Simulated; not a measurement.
# F₂H₄SSi₂: a few dozen steps of dynamics

What does F₂H₄SSi₂ do in its first 15 fs with a Nosé-Hoover thermostat, with the temperature set to 1000 K?

Computed with an electronic-structure code, Gaussian basis. Level: revPBE/6-31G* with D3(BJ) dispersion.

**1. The relaxed structure**

An earlier PBE0-D4 in a triple-zeta def2 set relaxation fixed the geometry.

SMILES `F[SiH2][SiH](F)S`, 9 atoms, charge 0, spin multiplicity 1.

Atoms are counted from 1 here; the program's logs count them from 0.

Bond lengths: F1–Si2 1.609 Å, Si2–Si3 2.348 Å, Si2–H6 1.485 Å, Si2–H7 1.484 Å, Si3–F4 1.603 Å, Si3–S5 2.120 Å, Si3–H8 1.483 Å, S5–H9 1.345 Å. Angles: F1–Si2–Si3 106.6°, F1–Si2–H6 108.1°, F1–Si2–H7 107.9°, Si3–Si2–H6 110.3°, Si3–Si2–H7 113.7°, H6–Si2–H7 110.0°, Si2–Si3–F4 109.4°, Si2–Si3–S5 107.7°, Si2–Si3–H8 114.5°, F4–Si3–S5 112.4°, F4–Si3–H8 107.2°, S5–Si3–H8 105.7°, Si3–S5–H9 94.3°.

**2. Dynamics**

in.yaml

```yaml
crystal:
  periodic: [false, false, false]
  atoms:
    - {symbol: F, position_ang: [-1.421022, 0.404669, 1.506687]}
    - {symbol: Si, position_ang: [0.171287, 0.384940, 1.277748]}
    - {symbol: Si, position_ang: [0.529310, -0.472780, -0.878085]}
    - {symbol: F, position_ang: [0.557342, -2.074492, -0.816828]}
    - {symbol: S, position_ang: [-1.017551, 0.259917, -2.128623]}
    - {symbol: H, position_ang: [0.667707, 1.781744, 1.366708]}
    - {symbol: H, position_ang: [0.776884, -0.437450, 2.355029]}
    - {symbol: H, position_ang: [1.796702, -0.036710, -1.511668]}
    - {symbol: H, position_ang: [-1.972261, 0.143963, -1.188068]}
basis:
  gaussian: {orbitals: "6-31G*"}
hamiltonian: {xc: {name: revPBE}, dispersion: d3bj}
md: {timestep: 0.5 fs, n_steps: 30, ensemble: nvt_nose_hoover, temperature: 1000, initial_velocities: maxwell_boltzmann, seed: 645}
```

Command:

```sh
dft run in.yaml --threads 4 --pin off --events-out ev --progress --plain --max-ram 10444MiB
```

Log:

```text
Functional definition: revPBE
  name "revPBE"
  cite "Zhang & Yang, Phys. Rev. Lett. 80, 890 (1998) doi:10.1103/PhysRevLett.80.890"
  cite "Perdew, Burke & Ernzerhof, Phys. Rev. Lett. 77, 3865 (1996) doi:10.1103/PhysRevLett.77.3865"
  parameter kappa = 1.245
  parameter beta = 0.06672455060314922
  exchange = pbe_x(kappa = kappa, mu = beta*pi^2/3)
  correlation = pbe_c(beta = beta)
1054 factors; their error is unknown
mean field evaluation 1: about -32081.5945 eV, gradient 4.1e1 eV
mean field evaluation 2: about -32074.5638 eV, gradient 8.0e1 eV
mean field evaluation 4: about -32084.2896 eV, gradient 2.5e0 eV
mean field evaluation 8: about -32084.2156 eV, gradient 1.4e-1 eV
mean field evaluation 16: about -32084.2157 eV, gradient 1.7e-5 eV
mean field -32084.21566562 eV, -1179.0731782491 hartree, gradient 1.7e-5 eV, S^2 0.000000; 0 other end points of the search recorded, 0 dependent functions left out
the calculation of the forces begins
reference -32084.21571712 eV, -1179.0731801415 hartree; 33, 33 occupied and 62, 62 virtual orbitals, 1054 factors
md step     0: t =     0.00 fs  T =  1000.0 K  F+E_penalty+E_count = -32084.75126033 eV  E_kin = 0.904820 eV  conserved = -32083.84644034 eV  (27 SCF iters)
these checks for a lower state are left out or cut short: starts, cluster_reference, orbital_swaps, neighbouring_geometries, increment
1054 factors; their error is unknown
mean field -32084.20571480 eV, -1179.0728125631 hartree, gradient 2.6e-5 eV, S^2 0.000000; 0 other end points of the search recorded, 0 dependent functions left out
the calculation of the forces begins
reference -32084.20576631 eV, -1179.0728144560 hartree; 33, 33 occupied and 62, 62 virtual orbitals, 1054 factors
md step     1: t =     0.50 fs  T =   990.0 K  F+E_penalty+E_count = -32084.74203587 eV  E_kin = 0.895744 eV  conserved = -32083.84629234 eV  (28 SCF iters)
these checks for a lower state are left out or cut short: starts, cluster_reference, orbital_swaps, neighbouring_geometries, increment
1054 factors; their error is unknown
mean field -32084.17375772 eV, -1179.0716381623 hartree, gradient 2.5e-5 eV, S^2 0.000000; 0 other end points of the search recorded, 0 dependent functions left out
the calculation of the forces begins
reference -32084.17380927 eV, -1179.0716400566 hartree; 33, 33 occupied and 62, 62 virtual orbitals, 1054 factors
md step     2: t =     1.00 fs  T =   955.8 K  F+E_penalty+E_count = -32084.71072231 eV  E_kin = 0.864869 eV  conserved = -32083.84585358 eV  (28 SCF iters)
[... from here on, the SCF cycles and remarks between the steps are left out ...]
md step     3: t =     1.50 fs  T =   904.8 K  F+E_penalty+E_count = -32084.66395151 eV  E_kin = 0.818682 eV  conserved = -32083.84527308 eV  (28 SCF iters)
md step     4: t =     2.00 fs  T =   846.5 K  F+E_penalty+E_count = -32084.61063773 eV  E_kin = 0.765947 eV  conserved = -32083.84469969 eV  (28 SCF iters)
md step     5: t =     2.50 fs  T =   790.7 K  F+E_penalty+E_count = -32084.55967014 eV  E_kin = 0.715438 eV  conserved = -32083.84425293 eV  (28 SCF iters)
md step     6: t =     3.00 fs  T =   745.0 K  F+E_penalty+E_count = -32084.51805170 eV  E_kin = 0.674089 eV  conserved = -32083.84400135 eV  (28 SCF iters)
md step     7: t =     3.50 fs  T =   713.9 K  F+E_penalty+E_count = -32084.48980573 eV  E_kin = 0.645914 eV  conserved = -32083.84395593 eV  (28 SCF iters)
md step     8: t =     4.00 fs  T =   698.2 K  F+E_penalty+E_count = -32084.47575508 eV  E_kin = 0.631774 eV  conserved = -32083.84407912 eV  (28 SCF iters)
md step     9: t =     4.50 fs  T =   696.1 K  F+E_penalty+E_count = -32084.47404874 eV  E_kin = 0.629883 eV  conserved = -32083.84430655 eV  (28 SCF iters)
md step    10: t =     5.00 fs  T =   703.7 K  F+E_penalty+E_count = -32084.48111559 eV  E_kin = 0.636735 eV  conserved = -32083.84457400 eV  (29 SCF iters)
md step    11: t =     5.50 fs  T =   716.2 K  F+E_penalty+E_count = -32084.49265131 eV  E_kin = 0.648071 eV  conserved = -32083.84483659 eV  (28 SCF iters)
md step    12: t =     6.00 fs  T =   729.0 K  F+E_penalty+E_count = -32084.50434018 eV  E_kin = 0.659595 eV  conserved = -32083.84507480 eV  (28 SCF iters)
md step    13: t =     6.50 fs  T =   737.5 K  F+E_penalty+E_count = -32084.51220896 eV  E_kin = 0.667333 eV  conserved = -32083.84528840 eV  (28 SCF iters)
md step    14: t =     7.00 fs  T =   738.0 K  F+E_penalty+E_count = -32084.51271141 eV  E_kin = 0.667738 eV  conserved = -32083.84547813 eV  (28 SCF iters)
md step    15: t =     7.50 fs  T =   727.0 K  F+E_penalty+E_count = -32084.50279375 eV  E_kin = 0.657773 eV  conserved = -32083.84562649 eV  (28 SCF iters)
md step    16: t =     8.00 fs  T =   702.1 K  F+E_penalty+E_count = -32084.48022712 eV  E_kin = 0.635257 eV  conserved = -32083.84568311 eV  (28 SCF iters)
md step    17: t =     8.50 fs  T =   662.7 K  F+E_penalty+E_count = -32084.44440008 eV  E_kin = 0.599656 eV  conserved = -32083.84556883 eV  (28 SCF iters)
md step    18: t =     9.00 fs  T =   611.4 K  F+E_penalty+E_count = -32084.39747950 eV  E_kin = 0.553207 eV  conserved = -32083.84521079 eV  (28 SCF iters)
md step    19: t =     9.50 fs  T =   554.6 K  F+E_penalty+E_count = -32084.34539759 eV  E_kin = 0.501843 eV  conserved = -32083.84460793 eV  (26 SCF iters)
md step    20: t =    10.00 fs  T =   502.8 K  F+E_penalty+E_count = -32084.29770266 eV  E_kin = 0.454976 eV  conserved = -32083.84389443 eV  (28 SCF iters)
md step    21: t =    10.50 fs  T =   467.9 K  F+E_penalty+E_count = -32084.26540979 eV  E_kin = 0.423364 eV  conserved = -32083.84333005 eV  (28 SCF iters)
md step    22: t =    11.00 fs  T =   459.0 K  F+E_penalty+E_count = -32084.25707901 eV  E_kin = 0.415306 eV  conserved = -32083.84317938 eV  (28 SCF iters)
md step    23: t =    11.50 fs  T =   478.5 K  F+E_penalty+E_count = -32084.27494803 eV  E_kin = 0.432954 eV  conserved = -32083.84353552 eV  (29 SCF iters)
md step    24: t =    12.00 fs  T =   520.6 K  F+E_penalty+E_count = -32084.31357983 eV  E_kin = 0.471025 eV  conserved = -32083.84425168 eV  (29 SCF iters)
md step    25: t =    12.50 fs  T =   573.4 K  F+E_penalty+E_count = -32084.36200139 eV  E_kin = 0.518838 eV  conserved = -32083.84504252 eV  (28 SCF iters)
md step    26: t =    13.00 fs  T =   623.7 K  F+E_penalty+E_count = -32084.40792112 eV  E_kin = 0.564353 eV  conserved = -32083.84565920 eV  (28 SCF iters)
md step    27: t =    13.50 fs  T =   660.8 K  F+E_penalty+E_count = -32084.44154139 eV  E_kin = 0.597886 eV  conserved = -32083.84598378 eV  (28 SCF iters)
md step    28: t =    14.00 fs  T =   678.6 K  F+E_penalty+E_count = -32084.45745948 eV  E_kin = 0.614020 eV  conserved = -32083.84602636 eV  (28 SCF iters)
md step    29: t =    14.50 fs  T =   676.0 K  F+E_penalty+E_count = -32084.45468476 eV  E_kin = 0.611686 eV  conserved = -32083.84585724 eV  (29 SCF iters)
these checks for a lower state are left out or cut short: starts, cluster_reference, orbital_swaps, neighbouring_geometries, increment
1054 factors; their error is unknown
mean field -32083.90947435 eV, -1179.0619259274 hartree, gradient 9.8e-6 eV, S^2 0.000000; 0 other end points of the search recorded, 0 dependent functions left out
the calculation of the forces begins
reference -32083.90952585 eV, -1179.0619278201 hartree; 33, 33 occupied and 62, 62 virtual orbitals, 1054 factors
1054 factors; their error is unknown
mean field evaluation 256: about -32083.9095 eV, gradient 5.7e-3 eV
mean field -32083.90947435 eV, -1179.0619259274 hartree, gradient 9.7e-6 eV, S^2 0.000000; 1 other end points of the search recorded, 0 dependent functions left out
the calculation of the forces begins
reference -32083.90952585 eV, -1179.0619278201 hartree; 33, 33 occupied and 62, 62 virtual orbitals, 1054 factors
md step    30: t =    15.00 fs  T =   655.7 K  F+E_penalty+E_count = -32084.43568120 eV  E_kin = 0.593268 eV  conserved = -32083.84554880 eV  (27 SCF iters)
Total energy: -32084.43573270 eV, -1179.0812655652 hartree
Atom 0 at    -1.431558     0.425457     1.549791 Å, force     0.926119     0.361566    -0.062364 eV/Å
Atom 1 at     0.226779     0.336543     1.294048 Å, force    -1.684090    -0.414989     0.044738 eV/Å
Atom 2 at     0.457520    -0.418350    -0.890456 Å, force     1.034176    -1.217447     0.900218 eV/Å
Atom 3 at     0.594135    -2.104542    -0.712637 Å, force    -0.121312     1.457754    -0.622268 eV/Å
Atom 4 at    -1.021221     0.285197    -2.210524 Å, force    -1.307952    -1.123071     0.341370 eV/Å
Atom 5 at     0.938035     1.644974     1.390953 Å, force    -0.060914     0.231126     0.192541 eV/Å
Atom 6 at     0.660276    -0.654130     2.312946 Å, force     0.424352    -0.044002     0.183246 eV/Å
Atom 7 at     1.696058     0.244323    -1.401652 Å, force     0.254037    -0.252897    -0.269529 eV/Å
Atom 8 at    -1.949379    -0.581172    -1.560959 Å, force     0.535584     1.001961    -0.707952 eV/Å
Dipole moment:     0.175518     0.125133     0.052604 e Å
```

Run time: 33 s. Hardware: 4 threads of Arm Neoverse V1, shared host.

**3. Frames and traces**

One row in 2; energies are counted from the first frame:

```csv
time (fs),T (K),potential (meV),conserved (meV),S5–H9 (Å)
0.0,1000,0.0,0.00,1.345
1.0,956,40.5,0.59,1.394
2.0,847,140.6,1.74,1.439
3.0,745,233.2,2.44,1.472
4.0,698,275.5,2.36,1.487
5.0,704,270.1,1.87,1.483
6.0,729,246.9,1.37,1.461
7.0,738,238.5,0.96,1.423
8.0,702,271.0,0.76,1.375
9.0,611,353.8,1.23,1.327
10.0,503,453.6,2.55,1.291
11.0,459,494.2,3.26,1.279
12.0,521,437.7,2.19,1.294
13.0,624,343.3,0.78,1.331
14.0,679,293.8,0.41,1.379
15.0,656,315.6,0.89,1.426
```

Positions (Å) and forces (eV/Å) at 15.0 fs:

```xyz
9

F    -1.432    0.425    1.550    0.926    0.362   -0.062
Si    0.227    0.337    1.294   -1.684   -0.415    0.045
Si    0.458   -0.418   -0.890    1.034   -1.217    0.900
F     0.594   -2.105   -0.713   -0.121    1.458   -0.622
S    -1.021    0.285   -2.211   -1.308   -1.123    0.341
H     0.938    1.645    1.391   -0.061    0.231    0.193
H     0.660   -0.654    2.313    0.424   -0.044    0.183
H     1.696    0.244   -1.402    0.254   -0.253   -0.270
H    -1.949   -0.581   -1.561    0.536    1.002   -0.708
```

**4. What came out**

```
                              quantity                          value
                                length             30 steps of 0.5 fs
     temperature, first and last frame                    1000, 656 K
              temperature, second half  mean 597 K, from 459 to 727 K
                swing of the potential                        494 meV
largest change of the conserved energy                       3.26 meV
                        range of S5–H9               1.279 to 1.487 Å
```

**Reading.** The temperature starts at 1000 K and ranges from 459 to 1000 K; in so small a system it swings widely. The conserved energy moves by 3.26 meV, 0.7 % of the potential's swing, so the step is short enough for this stretch. S5–H9 swings most, by 0.21 Å; no bond breaks. A run of 15 fs gives no averages.
